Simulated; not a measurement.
# SnP: the cost of one run

Computed with an electronic-structure code (DFT PBE, scalar-relativistic, plane waves, PAW, unless a step's input says otherwise).

### Step 1. The structure to begin with

The structure is cubic, space group Fm-3m (No. 225). The conventional cell has a = 5.593 Å, b = 5.593 Å, c = 5.593 Å, α = 90.00°, β = 90.00°, γ = 90.00°. Sn (site symmetry m-3m) is surrounded by 6 P at 2.80 Å. P (site symmetry m-3m) has 6 Sn at 2.80 Å as nearest neighbours.

Structure file:

```cif
data_structure
_symmetry_space_group_name_H-M 'Fm-3m'
_symmetry_Int_Tables_number 225
_cell_length_a 5.5931
_cell_length_b 5.5931
_cell_length_c 5.5931
_cell_angle_alpha 90.000
_cell_angle_beta 90.000
_cell_angle_gamma 90.000
_cell_volume 174.97
loop_
_atom_site_label
_atom_site_type_symbol
_atom_site_symmetry_multiplicity
_atom_site_Wyckoff_symbol
_atom_site_fract_x
_atom_site_fract_y
_atom_site_fract_z
_atom_site_occupancy
Sn1 Sn 4 b 0.50000 0.00000 0.00000 1
P1 P 4 a 0.00000 0.00000 0.00000 1
```

At a tolerance of 0.05 Å it has space group Fm-3m (No. 225); it has 21.87 Å³/atom, an uncorrected energy of -0.02 eV/atom over the elements.

### Step 2. Electronic structure at the relaxed geometry

The input, input.yaml:

```yaml
crystal:
  lattice:
    - [0.0, 2.7965692432, 2.7965692432]
    - [2.7965692432, 0.0, 2.7965692432]
    - [2.7965692432, 2.7965692432, 0.0]
  atoms:
    - { symbol: Sn, position: [0.5, 0.5, 0.5] }
    - { symbol: P, position: [0.0, 0.0, 0.0] }
basis:
  ecutwfc: 420
kpoints:
  mp_grid: { grid: [18, 18, 18] }
  band_path:
    path:
      - [[0.0, 0.0, 0.0], [0.5, 0.0, 0.5], [0.625, 0.25, 0.625]]
      - [[0.375, 0.375, 0.75], [0.0, 0.0, 0.0], [0.5, 0.5, 0.5], [0.5, 0.25, 0.75], [0.5, 0.0, 0.5]]
    npoints: 14
hamiltonian:
  xc: pbe
scf:
  occupations: { method: gaussian, width: 0.1 }
  n_extra_bands: 6
output:
  forces: true
  stress: true
  eigenvalues: true
  populations: true
  dos: { projected: true, de: 0.02, nscf_kmesh: { grid: [22, 22, 22] } }
  bader: true
  write_density: true
  write_potential: true
  elf: true
  volumetric_format: npy
```

Launch:

```
dft run input.yaml --threads 1 --pin off --max-ram 2560MiB --backend cpu --events-out ev --progress --plain --runs-dir out
```

**Question.** How long does this run take on 1 thread of Intel Xeon at 2.70GHz, shared host, and how much memory does it need?

About 26 s, with a peak of 0.44 GiB.
